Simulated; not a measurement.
# Ni: a strain scan, part 2 of 2

The task, for Ni: see how energy and stress answer to the strain pattern (0, 1, 0, 0, 0, 0).

DFT r2SCAN, scalar-relativistic, plane waves, PAW. Earlier steps stand in the parts before.

## Step 11: ε = -0.0375

Input file input.yaml:

```yaml
crystal:
  lattice:
    - [-1.38371547, 1.3318261399, 1.38371547]
    - [1.38371547, -1.3318261399, 1.38371547]
    - [1.38371547, 1.3318261399, -1.38371547]
  atoms:
    - { symbol: Ni, position: [0.0, 0.0, 0.0], spin: 0.78 }
basis:
  ecutwfc: 500
kpoints:
  mp_grid: { grid: [24, 24, 24] }
hamiltonian:
  xc: r2scan
scf:
  occupations: { method: gaussian, width: 0.15 }
output:
  forces: true
  stress: true
  eigenvalues: true
  populations: true
magnetization:
  spin_polarized: true
```

The run is started by

```sh
dft run input.yaml --threads 1 --pin off --max-ram 2560MiB --backend cpu --events-out ev --progress --plain --runs-dir out
```

The program printed (excerpt; [...] marks lines left out):

```text
[...]
this state was not tested for a lower state beside it, because the mixer in use, unlike msr1, does not test its closes by its own steps (another_mixer; see scf.mixing.algorithm and scf.lower_state_search)
SCF converged after 17 iterations
Magnetization: 0.6293 μB (9.3146 up, 8.6854 down)
Absolute magnetization: 0.7507 μB (∫|ρ↑−ρ↓|, with the PAW one-centre terms)
Spin contamination: 0.0137 ħ² per cell (⟨S²⟩ above its minimum at these occupations)
Per-site moments (μB) at R_I (Å): [(0.6829686632767578, 0.9764231265546477)]
Free energy (F): -5845.169629 eV
[...]
E sigma→0 (E₀):  -5845.163155 eV
Entropy (-TS):   -0.012947 eV (-12.947 meV/atom)
Fermi energy:    19.404630 eV
[...]
--- Forces (eV/Å), atoms counted from 1 ---
  atom   1  Ni     0.00000000     0.00000000     0.00000000
[...]
--- Stress (GPa, compression-positive) ---
       10.001263       0.000000       0.000000
        0.000000       6.144214      -0.000000
        0.000000      -0.000000      10.001263
  P = ⅓ Tr σ = 8.7156 GPa (87.156 kbar)
--- Band table (eV; the first three rows and the last of 2126) ---
  k-point 0 ↑: bands = ["-88.0414", "-46.8101", "-46.7714", "-46.7714", "9.6094", "16.4056", "16.6484", "16.6484", "18.0221", "18.3383", "46.9063", "46.9063", "47.9652", "52.2631"]
[...]
--- Löwdin populations: 1 site ---
  site symbol       q [e]    m [muB]
     0     Ni     17.7805     0.6683
  spilling = 0.012192 (of n_electrons = 18.000000)
```

It took 51 s on 1 thread of Intel Xeon 6975P-C (Granite Rapids), shared host; peak memory 0.67 GiB.

## Step 12: Point ε = 0.1312

Input file input.yaml:

```yaml
crystal:
  lattice:
    - [-1.38371547, 1.5652589397, 1.38371547]
    - [1.38371547, -1.5652589397, 1.38371547]
    - [1.38371547, 1.5652589397, -1.38371547]
  atoms:
    - { symbol: Ni, position: [0.0, 0.0, 0.0], spin: 0.78 }
basis:
  ecutwfc: 500
kpoints:
  mp_grid: { grid: [24, 24, 24] }
hamiltonian:
  xc: r2scan
scf:
  occupations: { method: gaussian, width: 0.15 }
output:
  forces: true
  stress: true
  eigenvalues: true
  populations: true
  write_density: true
  write_potential: true
  elf: true
  volumetric_format: npy
magnetization:
  spin_polarized: true
```

The run is started by

```sh
dft run input.yaml --threads 1 --pin off --max-ram 2560MiB --backend cpu --events-out ev --progress --plain --runs-dir out
```

The program printed:

```text
Warning: RAYON_NUM_THREADS=1 ignored (pool sized by the plan → 1); use --threads N
Engine: dft, x86_64-unknown-linux-gnu
[... 3 set-up lines as earlier in the session ...]
  parameter k0 = 0.174
  parameter k1 = 0.065
  parameter a1 = 4.9479
  exchange = r2scan_x(k0 = k0, k1 = k1, a1 = a1)
  correlation = r2scan_c
Crystal: 1 atoms, lattice volume = 11.988 Å³
Basis set: ecut = 500 eV, 305 PW (Γ), exchange–correlation on 80×80×80 points (64 copies of the dense FFT grid, shifted against one another)
Bands: 14, of which v1, the nominal top of the filled ones, is band 9 counted from 1 (8 counted from 0)
[... 2 set-up lines as earlier in the session ...]
Magnetic group: BNS 139.531 (UNI 1191), of the structure as read, at distance tolerance 2.3e-5 Å
k-points: 1063 of 13824
Non-local potential: Ni, projectors of the file, l = 0: 3, l = 1: 2, l = 2: 3, l = 3: 1
PAW form: soft (Blöchl's): semilocal exchange-correlation on the pseudo side does not see the compensation charge
PAW frozen core: Ni, regenerated for the run's functional (the file was generated under x = pbe(κ = 0.804, μ = 0.2195149727645171), c = pbe(β = 0.06672455060314922))
PAW one-centre angular grid: Ni, 590 points (default); XC on 160 Gauss nodes
Initial density: superposition of atomic densities (chi_scale 0.1, normalization cell)
Starting moments: Σ|m| = 0.78 μB on 1 of 1 site
Initial wavefunctions: pseudopotential atomic-orbital guess
Functional: x = r2scan, c = r2scan; τ floored in thin density (d = 2e-4 eV/Å³)
iter 1 solved again at ethr=7.32e-4 eV; its pass at ethr=3.10e-3 eV (dr2=1.32e-1 eV) is discarded
SCF iter   1: F=—  HF=-5844.241608 eV  |F-HF|=—  |Δ(HF+E_count)|=         —  Δρ=4.29e-2 (↑2.58e-2 ↓4.29e-2)  dr2=5.25e-2  dr2_τ=3.38e-3  dr2_m=1.16e-1  M=0.829 μB ∫|m|=0.898 μB  β_m=1.00  ethr=7.32e-4  ⟨swp⟩=3.2  Hψ=224051  notcnv=0
Mixer restart at iter 1: flushing history
eigensolver tolerance schedule: the retry pair's looser diagonalisation over-reported the residual by 1.51 of it (diagonalisation noise at 0.87 of the residual, at the tolerance the schedule requests for it); recorded, not acted on — ethr = c·dr2/N_el stays at c = 1.0e-1
preconditioner: auto → none  [metal: Δε(μ)=0.000 eV  Ē_g=15.927 eV  σ=0.150 eV  W_gap=0.00  n_scr=0 (ndim 8)  ℏωp=33.9 eV  f_vac=0.000  D(μ)=2.33/eV (n_scr^D=42)]
SCF iter   2: F=—  HF=-5844.388320 eV  |F-HF|=—  |Δ(HF+E_count)|=         —  Δρ=1.07e-1 (↑4.11e-2 ↓1.07e-1)  dr2=3.10e-1  dr2_τ=3.40e-3  dr2_m=5.55e-1  M=1.203 μB ∫|m|=1.352 μB  β_m=1.00  ethr=2.92e-4  ⟨swp⟩=3.7  Hψ=73613  notcnv=0  defer=117
Mixer restart at iter 2: flushing history
SCF iter   3: F=—  HF=-5846.287292 eV  |F-HF|=—  |Δ(HF+E_count)|=    1.90e0  Δρ=2.18e-1 (↑9.32e-2 ↓2.18e-1)  dr2=6.46e0  dr2_τ=6.83e-3  dr2_m=4.79e-1  M=0.746 μB ∫|m|=0.926 μB  β_m=0.79  ethr=2.78e-4  ⟨swp⟩=3.3  Hψ=87401  notcnv=0  defer=934
SCF iter   4: F=—  HF=-5845.081997 eV  |F-HF|=—  |Δ(HF+E_count)|=    1.21e0  Δρ=5.60e-2 (↑3.00e-2 ↓5.60e-2)  dr2=4.03e-1  dr2_τ=1.43e-2  dr2_m=2.26e-2  M=0.944 μB ∫|m|=1.125 μB  β_m=1.00  ethr=2.78e-4  ⟨swp⟩=4.0  Hψ=98021  notcnv=0  defer=1166  κ⁻¹=1.0e0(r=1)
SCF iter   5: F=—  HF=-5844.999700 eV  |F-HF|=—  |Δ(HF+E_count)|=   8.23e-2  Δρ=1.56e-2 (↑9.49e-3 ↓1.56e-2)  dr2=5.10e-2  dr2_τ=6.74e-5  dr2_m=1.37e-3  M=0.875 μB ∫|m|=1.067 μB  β_m=1.00  ethr=2.78e-4  ⟨swp⟩=2.5  Hψ=75792  notcnv=0  defer=1078  κ⁻¹=7.0e-4(r=2)
SCF iter   6: F=—  HF=-5845.049660 eV  |F-HF|=—  |Δ(HF+E_count)|=   5.00e-2  Δρ=1.14e-2 (↑4.15e-3 ↓1.14e-2)  dr2=1.69e-2  dr2_τ=3.43e-5  dr2_m=2.16e-3  M=0.858 μB ∫|m|=1.052 μB  β_m=1.00  ethr=2.78e-4  ⟨swp⟩=1.2  Hψ=35506  notcnv=0  defer=1077  κ⁻¹=1.3e-4(r=3)
SCF iter   7: F=—  HF=-5845.082845 eV  |F-HF|=—  |Δ(HF+E_count)|=   3.32e-2  Δρ=7.86e-3 (↑2.58e-3 ↓7.86e-3)  dr2=4.84e-3  dr2_τ=1.56e-5  dr2_m=1.69e-3  M=0.832 μB ∫|m|=1.024 μB  β_m=1.00  ethr=9.38e-5  ⟨swp⟩=1.6  Hψ=36010  notcnv=0  defer=1077  κ⁻¹=8.7e-6(r=4)
SCF iter   8: F=—  HF=-5845.105197 eV  |F-HF|=—  |Δ(HF+E_count)|=   2.24e-2  Δρ=2.55e-3 (↑1.97e-3 ↓2.55e-3)  dr2=4.05e-4  dr2_τ=3.44e-6  dr2_m=9.33e-5  M=0.786 μB ∫|m|=0.970 μB  β_m=1.00  ethr=2.69e-5  ⟨swp⟩=2.0  Hψ=53003  notcnv=0  defer=1077  κ⁻¹=2.1e-7(r=5)
SCF iter   9: F=—  HF=-5845.107272 eV  |F-HF|=—  |Δ(HF+E_count)|=   2.08e-3  Δρ=2.21e-3 (↑1.44e-3 ↓2.21e-3)  dr2=2.92e-4  dr2_τ=3.21e-6  dr2_m=2.72e-5  M=0.776 μB ∫|m|=0.956 μB  β_m=1.00  ethr=2.25e-6  ⟨swp⟩=2.4  Hψ=54102  notcnv=0  defer=1077  κ⁻¹=1.8e-7(r=6)
SCF iter  10: F=—  HF=-5845.109808 eV  |F-HF|=—  |Δ(HF+E_count)|=   2.54e-3  Δρ=1.10e-3 (↑6.38e-4 ↓1.10e-3)  dr2=5.01e-5  dr2_τ=1.03e-6  dr2_m=6.94e-6  M=0.754 μB ∫|m|=0.928 μB  β_m=1.00  ethr=1.62e-6  ⟨swp⟩=2.0  Hψ=49736  notcnv=0  defer=1076  κ⁻¹=1.1e-7(r=7)
SCF iter  11: F=—  HF=-5845.108838 eV  |F-HF|=—  |Δ(HF+E_count)|=   9.70e-4  Δρ=6.12e-4 (↑6.12e-4 ↓2.63e-4)  dr2=1.78e-5  dr2_τ=4.87e-7  dr2_m=1.06e-5  M=0.739 μB ∫|m|=0.910 μB  β_m=1.00  ethr=2.78e-7  ⟨swp⟩=2.5  Hψ=56556  notcnv=0  defer=1082  κ⁻¹=1.1e-7(r=8)
SCF iter  12: F=—  HF=-5845.110107 eV  |F-HF|=—  |Δ(HF+E_count)|=   1.27e-3  Δρ=3.27e-4 (↑3.27e-4 ↓1.91e-4)  dr2=7.22e-6  dr2_τ=9.25e-8  dr2_m=2.66e-6  M=0.745 μB ∫|m|=0.918 μB  β_m=1.00  ethr=9.89e-8  ⟨swp⟩=2.0  Hψ=51685  notcnv=0  defer=1081  κ⁻¹=1.7e-6(r=8)
SCF iter  13: F=—  HF=-5845.110528 eV  |F-HF|=—  |Δ(HF+E_count)|=   4.21e-4  Δρ=1.81e-4 (↑1.81e-4 ↓1.14e-4)  dr2=2.34e-6  dr2_τ=2.89e-8  dr2_m=9.61e-7  M=0.748 μB ∫|m|=0.922 μB  β_m=1.00  ethr=4.01e-8  ⟨swp⟩=2.0  Hψ=49106  notcnv=0  defer=1080  κ⁻¹=5.1e-6(r=8)
SCF iter  14: F=—  HF=-5845.110708 eV  |F-HF|=—  |Δ(HF+E_count)|=   1.80e-4  Δρ=3.48e-5 (↑2.58e-5 ↓3.48e-5)  dr2=1.51e-7  dr2_τ=1.56e-9  dr2_m=2.34e-8  M=0.751 μB ∫|m|=0.926 μB  β_m=1.00  ethr=1.30e-8  ⟨swp⟩=3.1  Hψ=58942  notcnv=0  defer=1078  κ⁻¹=2.0e-6(r=8)
SCF iter  15: F=—  HF=-5845.110714 eV  |F-HF|=—  |Δ(HF+E_count)|=   6.16e-6  Δρ=1.92e-5 (↑1.67e-5 ↓1.92e-5)  dr2=2.21e-8  dr2_τ=7.30e-10  dr2_m=2.09e-8  M=0.751 μB ∫|m|=0.926 μB  β_m=1.00  ethr=8.38e-10  ⟨swp⟩=2.0  Hψ=49713  notcnv=0  defer=1078  κ⁻¹=3.4e-7(r=8)
SCF iter  16: F=—  HF=-5845.110717 eV  |F-HF|=—  |Δ(HF+E_count)|=   3.59e-6  Δρ=1.49e-5 (↑6.45e-6 ↓1.49e-5)  dr2=5.66e-9  dr2_τ=3.57e-11  dr2_m=8.22e-9  M=0.750 μB ∫|m|=0.926 μB  β_m=1.00  ethr=1.23e-10  ⟨swp⟩=3.2  Hψ=68448  notcnv=0  defer=1079  κ⁻¹=5.2e-6(r=8)
SCF iter  17: F=—  HF=-5845.110718 eV  |F-HF|=—  |Δ(HF+E_count)|=   7.29e-8  Δρ=5.94e-6 (↑5.49e-6 ↓5.94e-6)  dr2=5.88e-9  dr2_τ=4.62e-11  dr2_m=1.75e-10  M=0.750 μB ∫|m|=0.926 μB  β_m=1.00  ethr=3.14e-11  ⟨swp⟩=2.0  Hψ=49218  notcnv=0  defer=1079  κ⁻¹=6.8e-6(r=8)
SCF iter  18: F=—  HF=-5845.110718 eV  |F-HF|=—  |Δ(HF+E_count)|=   2.57e-7  Δρ=4.75e-6 (↑1.47e-6 ↓4.75e-6)  dr2=9.58e-10  dr2_τ=6.90e-12  dr2_m=6.89e-10  M=0.750 μB ∫|m|=0.926 μB  β_m=1.00  ethr=3.14e-11  ⟨swp⟩=2.4  Hψ=53084  notcnv=0  defer=1079  κ⁻¹=7.0e-7(r=8)
SCF iter  19: F=-5845.110718 eV  HF=-5845.110718 eV  |F-HF|=7.02e-10  |Δ(HF+E_count)|=   1.26e-8  Δρ=2.90e-6 (↑1.58e-6 ↓2.90e-6)  dr2=1.19e-9  dr2_τ=2.91e-12  dr2_m=1.04e-10  M=0.750 μB ∫|m|=0.926 μB  ethr=5.32e-12  ⟨swp⟩=7.7  Hψ=175496  notcnv=0
SCF 1 converged in 19 iterations: F = -5845.110718 eV  dr2 = 1.19e-9
this state was not tested for a lower state beside it, because the mixer in use, unlike msr1, does not test its closes by its own steps (another_mixer; see scf.mixing.algorithm and scf.lower_state_search)
SCF converged after 19 iterations
Magnetization: 0.7502 μB (9.3751 up, 8.6249 down)
Absolute magnetization: 0.9268 μB (∫|ρ↑−ρ↓|, with the PAW one-centre terms)
Spin contamination: 0.0246 ħ² per cell (⟨S²⟩ above its minimum at these occupations)
Per-site moments (μB) at R_I (Å): [(0.8246709690424049, 1.0336703951579502)]
Free energy (F): -5845.110718 eV
Harris-Foulkes:  -5845.110718 eV  (|F-HF|=7.02e-10)
Internal energy: -5845.091373 eV  (E = F + TS)
E sigma→0 (E₀):  -5845.101045 eV
Entropy (-TS):   -0.019345 eV (-19.345 meV/atom)
Fermi energy:    15.979522 eV
--- Per-component energies (eV) ---
  E_band       = -343.977970
  E_kinetic    = 280.046289
  E_local      = -3603.582436  (includes V_loc(G=0)·N_el)
  E_nonlocal   = 642.045306
  E_hartree    = 1503.605291
  E_xc         = -77.561901
  E_vxc        = -115.076657  (∫ρ·V_xc dr)
  E_paw        = -1645.605428  (= ΣΔE_a)
  E_vpaw       = -563.130641  (= ΣTr[D̂ρ^β])
  E_aug_tail   = 0.000216  (compensation charges beyond the density's cutoff)
  E_vtau       = 8.506708  (kinetic-family band-sum trace: ∫τ·v_τ [+ j·A + Jᵃ·Aᵃ] dr)
  E_ewald      = -2943.738643
  E_core_change = -0.300069  (= ΣΔE_core)
  E_smearing   = -0.019345  (= −TS)
  E_closure    = 0.000000  (closes the sum)
  Σ components = -5845.110718   (vs F -5845.110718, Δ=0.00e0)
--- Forces (eV/Å), atoms counted from 1 ---
  atom   1  Ni     0.00000000     0.00000000    -0.00000000
  max |Σ_I F_I| component: 9.86e-32 eV/Å
--- Stress (GPa, compression-positive) ---
      -22.849292       0.000000       0.000000
        0.000000     -13.253575      -0.000000
        0.000000      -0.000000     -22.849292
  P = ⅓ Tr σ = -19.6507 GPa (-196.507 kbar)
--- Band table (eV; the first three rows and the last of 2126) ---
  k-point 0 ↑: bands = ["-91.5627", "-50.4138", "-50.4138", "-50.2981", "7.1680", "13.1148", "13.1148", "13.7432", "13.9767", "14.7905", "40.5015", "42.5165", "42.5165", "44.8824"]
  k-point 1 ↑: bands = ["-91.5624", "-50.4153", "-50.4146", "-50.2993", "7.2353", "13.1153", "13.1259", "13.7464", "13.9706", "14.7827", "40.1406", "41.9041", "42.3214", "44.1713"]
  k-point 2 ↑: bands = ["-91.5612", "-50.4198", "-50.4170", "-50.3029", "7.4360", "13.1147", "13.1518", "13.7630", "13.9555", "14.7610", "38.7340", "41.1579", "41.8495", "43.5470"]
  k-point 1062 ↓: bands = ["-90.1565", "-49.1525", "-49.1525", "-49.1497", "12.0923", "12.5734", "15.9753", "16.5922", "16.5922", "22.2433", "27.0096", "27.0096", "28.9018", "32.1878"]
--- Löwdin populations: 1 site ---
  site symbol       q [e]    m [muB]
     0     Ni     17.7740     0.8058
  spilling = 0.012558 (of n_electrons = 18.000000)
```

Wall time 64 s (1 thread of Intel Xeon 6975P-C (Granite Rapids), shared host); peak memory 0.71 GiB.

Site by site:

| atom | moment in the atom's sphere (μB) | Löwdin electrons |
| --- | --- | --- |
| Ni1 | 0.82 | 17.77 |

The Löwdin counts miss 0.23 of the 18 electrons, which the atomic orbitals do not span, so they are no charges.

Axes a, b and c in the maps are those of this run's conventional cell (a, b, c = 2.767, 2.767, 3.131 Å).

Density in a lattice plane of the grid's cell (edges 2.77 and 3.13 Å, at 0.000 of the third edge), which holds Ni.

Values in e/Å³, 12 rows by 10 columns:
```
33.82 18.26  4.13  0.71  0.29  0.22  0.29  0.71  4.11 18.24
 8.58  5.02  1.48  0.43  0.25  0.22  0.25  0.43  1.48  5.01
 1.16  0.84  0.45  0.28  0.23  0.21  0.23  0.29  0.45  0.84
 0.35  0.31  0.26  0.23  0.22  0.22  0.22  0.23  0.26  0.32
 0.20  0.20  0.20  0.21  0.22  0.22  0.22  0.21  0.20  0.20
 0.17  0.17  0.18  0.20  0.22  0.23  0.22  0.20  0.18  0.17
 0.20  0.20  0.20  0.21  0.22  0.22  0.22  0.21  0.20  0.20
 0.35  0.32  0.26  0.23  0.22  0.22  0.22  0.23  0.26  0.31
 1.16  0.84  0.45  0.29  0.23  0.21  0.23  0.28  0.45  0.84
 8.58  5.01  1.48  0.43  0.25  0.22  0.25  0.43  1.48  5.02
33.82 18.24  4.11  0.71  0.29  0.22  0.29  0.71  4.13 18.26
60.78 31.56  6.44  0.92  0.31  0.23  0.31  0.92  6.44 31.56
```
Columns run along the first of these edges and rows up along the second, over one cell in 10 and 12 even steps from the bottom left corner. Atoms in the plane (fractional): Ni at (0.00, 0.00).

ELF in the same plane.

Values, 12 rows by 10 columns:
```
0.58 0.46 0.28 0.17 0.20 0.29 0.20 0.17 0.28 0.46
0.39 0.31 0.20 0.16 0.24 0.33 0.24 0.16 0.20 0.31
0.24 0.21 0.16 0.20 0.30 0.35 0.30 0.20 0.16 0.21
0.17 0.17 0.20 0.27 0.32 0.33 0.32 0.27 0.20 0.17
0.20 0.22 0.26 0.29 0.29 0.29 0.29 0.29 0.26 0.22
0.24 0.25 0.27 0.28 0.28 0.28 0.28 0.28 0.27 0.25
0.20 0.22 0.26 0.29 0.29 0.29 0.29 0.29 0.26 0.22
0.17 0.17 0.20 0.27 0.32 0.33 0.32 0.27 0.20 0.17
0.24 0.21 0.16 0.20 0.30 0.35 0.30 0.20 0.16 0.21
0.39 0.31 0.20 0.16 0.24 0.33 0.24 0.16 0.20 0.31
0.58 0.46 0.28 0.17 0.20 0.29 0.20 0.17 0.28 0.46
0.73 0.56 0.34 0.19 0.19 0.28 0.19 0.19 0.34 0.56
```
Columns run along the first of these edges and rows up along the second, over one cell in 10 and 12 even steps from the bottom left corner. Atoms in the plane (fractional): Ni at (0.00, 0.00).

Both are smooth fields of the valence electrons: close to the nuclei they are not physical.

Spin density (up less down) in a lattice plane of the grid's cell (edges 2.77 and 3.13 Å, at 0.000 of the third edge), which holds Ni.

Values in e/Å³, 12 rows by 10 columns:
```
 1.74  1.07  0.29  0.04 -0.01 -0.02 -0.01  0.04  0.28  1.07
 0.21  0.22  0.10  0.01 -0.01 -0.02 -0.01  0.01  0.10  0.22
-0.01  0.01  0.01 -0.01 -0.02 -0.02 -0.02 -0.01  0.01  0.01
-0.01 -0.01 -0.01 -0.01 -0.02 -0.02 -0.02 -0.01 -0.01 -0.01
-0.01 -0.01 -0.01 -0.01 -0.02 -0.02 -0.02 -0.01 -0.01 -0.01
-0.01 -0.01 -0.01 -0.01 -0.02 -0.02 -0.02 -0.01 -0.01 -0.01
-0.01 -0.01 -0.01 -0.01 -0.02 -0.02 -0.02 -0.01 -0.01 -0.01
-0.01 -0.01 -0.01 -0.01 -0.02 -0.02 -0.02 -0.01 -0.01 -0.01
-0.01  0.01  0.01 -0.01 -0.02 -0.02 -0.02 -0.01  0.01  0.01
 0.21  0.22  0.10  0.01 -0.01 -0.02 -0.01  0.01  0.10  0.22
 1.74  1.07  0.28  0.04 -0.01 -0.02 -0.01  0.04  0.29  1.07
 3.58  1.86  0.38  0.05 -0.01 -0.02 -0.01  0.05  0.38  1.86
```
Columns run along the first of these edges and rows up along the second, over one cell in 10 and 12 even steps from the bottom left corner. Atoms in the plane (fractional): Ni at (0.00, 0.00).

## Step 13: Results of the scan

All points in order; energies are free energies above the reference cell:

| ε | ΔE (meV/atom) | stress on the pattern (GPa) | pressure (GPa) | moment (μB/cell) |
| --- | --- | --- | --- | --- |
| -0.1500 | 196.6 | -57.27 | 52.8 | 0.62 |
| -0.1125 | 89.1 | -31.28 | 34.3 | 0.63 |
| -0.0750 | 32.9 | -15.52 | 20.0 | 0.63 |
| -0.0375 | 6.8 | -6.14 | 8.7 | 0.63 |
| 0.0000 | 0.0 | 0.25 | -0.3 | 0.64 |
| 0.0375 | 6.8 | 5.08 | -7.5 | 0.66 |
| 0.0750 | 24.4 | 8.96 | -13.3 | 0.68 |
| 0.1125 | 50.3 | 11.76 | -17.8 | 0.73 |
| 0.1312 | 65.7 | 13.25 | -19.7 | 0.75 |
| 0.1500 | 83.2 | 14.91 | -21.3 | 0.77 |

## Step 14: Outcome

This closing draws on all 2 parts.

```
                                  quantity    value
slope of the stress at ε = 0, over ±0.0375  150 GPa
```

**Reading.** The slope of the stress at zero strain, 150 GPa, estimates C22 with clamped ions in this Cartesian frame. The step is wide, so higher orders mix in. The undisturbed cell stays the lowest of the sampled points. Compression costs more than tension: 196.6 against 83.2 meV/atom at the ends. Other magnetic orders or occupations could lie lower; they were not searched in full. 
